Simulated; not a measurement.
**CHGe2 (quartet): inputs that go wrong**

2 inputs are run for CHGe2 (quartet) as typed; the log has to tell whether the result can be used and what must change.

Computed with an electronic-structure code, Gaussian basis. Level: the settings change from run to run.

19 further runs of the same task are left out: 10 that didn't finish, 9 set aside as unsound or not needed. Runs told in other sessions of the task aren't counted.

## 1. The geometry

The geometry is a PBE0/def2-TZVP stationary point (not a proven minimum) of the parent state, kept for this charge and spin. No spin-orbit coupling is included. The filled d shell of Ge may be among the frozen orbitals whatever the setting's name suggests.

4 atoms, charge 0, spin multiplicity 4.

Atoms are counted from 1 here; the program's logs count them from 0.

Bond lengths: C1–Ge2 1.859 Å, C1–Ge3 1.859 Å, Ge2–H4 1.805 Å, Ge3–H4 1.805 Å. Angles: Ge2–C1–Ge3 97.3°, C1–Ge2–H4 80.8°, C1–Ge3–H4 80.8°, Ge2–H4–Ge3 101.2°.

## 2. Attempt 1

The input, in.yaml:

```yaml
crystal:
  periodic: [false, false, false]
  atoms:
    - {symbol: C, position_ang: [0.000000, 1.142498, 0.000000]}
    - {symbol: Ge, position_ang: [0.000000, -0.085908, 1.395128]}
    - {symbol: Ge, position_ang: [0.000000, -0.085908, -1.395128]}
    - {symbol: H, position_ang: [0.000000, -1.231762, 0.000000]}
basis:
  gaussian: {orbitals: STO-3G}
magnetization: {spin_polarized: false, initial_magnetization: 3}
correlation: {method: mrci, electrons: outside_noble_gas}
output: {forces: true}
```

Command:

```bash
$ dft run in.yaml --threads 1 --pin off --events-out ev --progress --plain --max-ram 2393MiB
```

What it wrote:

```text
Error: YAML parse error: error: line 11 column 23: unknown variant `mrci`, expected one of mp2, rpa, ccsd, ccsd_t, bccd, bccd_t, ccsdt, ccsdt_q, ccsdt_q_b, ccsdtq, fci, sc_nevpt2, fic_nevpt4_sd, fic_mrcisd_q, fic_mrcisd_q_relaxed
  --> <input>:11:23
   |
 9 |   gaussian: {orbitals: STO-3G}
10 | magnetization: {spin_polarized: false, initial_magnetization: 3}
11 | correlation: {method: mrci, electrons: outside_noble_gas}
   |                       ^ unknown variant `mrci`, expected one of mp2, rpa, ccsd, ccsd_t, bccd, bccd_t, ccsdt, ccsdt_q, ccsdt_q_b, ccsdtq, fci, sc_nevpt2, fic_nevpt4_sd, fic_mrcisd_q, fic_mrcisd_q_relaxed
12 | output: {forces: true}
   |
```

Wall time 0.03 s (1 thread of Intel Xeon Platinum 8488C, shared host).

What is wrong: The run was refused. The method's name isn't one that the program knows. Fix: name one from the list in the message.

## 3. Attempt 2

The input, in.yaml:

```yaml
crystal:
  periodic: [false, false, false]
  atoms:
    - {symbol: C, position_ang: [0.000000, 1.142498, 0.000000]}
    - {symbol: Ge, position_ang: [0.000000, -0.085908, 1.395128]}
    - {symbol: Ge, position_ang: [0.000000, -0.085908, -1.395128]}
    - {symbol: H, position_ang: [0.000000, -1.231762, 0.000000]}
basis:
  gaussian: {orbitals: STO-3G}
magnetization: {spin_polarized: false, initial_magnetization: 3}
correlation: {method: fic_mrcisd_q, electrons: all, active_space: {window: {electrons: 5, orbitals: 5}, states: [{multiplicity: 5, weights: [1, 1, 1, 1, 1, 1, 1, 1, 1, 1, 1, 1, 1, 1, 1, 1, 1, 1, 1, 1, 1, 1, 1, 1, 1, 1, 1, 1, 1, 1]}]}}
```

Launched as before.

What it wrote:

```text
Functional definition: HF
  name "HF"
  cite "Fock, Z. Phys. 61, 126 (1930) doi:10.1007/BF01340294"
  parent pbe
  exchange = exact_x
  correlation = 0
579 factors; integrals over basis functions are off by at most 3.4e-8 eV
mean field evaluation 1: about -112686.5815 eV, gradient 6.9e0 eV
mean field evaluation 2: about -112686.6160 eV, gradient 6.9e0 eV
mean field evaluation 4: about -112687.4126 eV, gradient 1.6e0 eV
mean field evaluation 8: about -112687.4455 eV, gradient 8.6e-3 eV
mean field evaluation 16: about -112687.4455 eV, gradient 2.3e-4 eV
mean field evaluation 32: about -112688.4550 eV, gradient 4.5e-1 eV
mean field evaluation 64: about -112687.5390 eV, gradient 1.1e-2 eV
mean field evaluation 96: about -112688.1626 eV, gradient 4.9e0 eV
mean field evaluation 128: about -112686.2047 eV, gradient 9.2e-2 eV
mean field evaluation 160: about -112688.4648 eV, gradient 2.3e-1 eV
mean field evaluation 192: about -112684.5016 eV, gradient 1.8e0 eV
mean field evaluation 224: about -112688.4603 eV, gradient 2.0e-1 eV
mean field evaluation 256: about -112688.4663 eV, gradient 2.0e-1 eV
mean field evaluation 288: about -112687.4133 eV, gradient 2.2e-1 eV
mean field -112688.46522135 eV, -4141.2247138993 hartree, gradient 2.5e-6 eV, S^2 3.750000; 25 other end points of the search recorded, 0 dependent functions left out
mean field evaluation 320: about -112688.4617 eV, gradient 5.3e-6 eV
reference -112688.46167285 eV, -4141.2245834944 hartree; 37, 34 occupied and 5, 8 virtual orbitals, 579 factors
Error: 5 electrons in 5 orbitals have no state of multiplicity 5
```

It took 12 s on 1 thread of Intel Xeon Platinum 8488C, shared host.

What is wrong: The run stopped with an error. The list of states asked for (weights, spin or count) can't be met. To mend it, mend what the message names.

## 4. Summary

| attempt | level | ended | cause | time |
| --- | --- | --- | --- | --- |
| 1 | 'mrci'/STO-3G | refused | the method's name isn't one that the program knows | 0.03 s |
| 2 | MRCISD+Q(5,5)/STO-3G | stopped by an error | the list of states asked for (weights, spin or count) can't be met | 12 s |

1 refused, 1 stopped by an error.
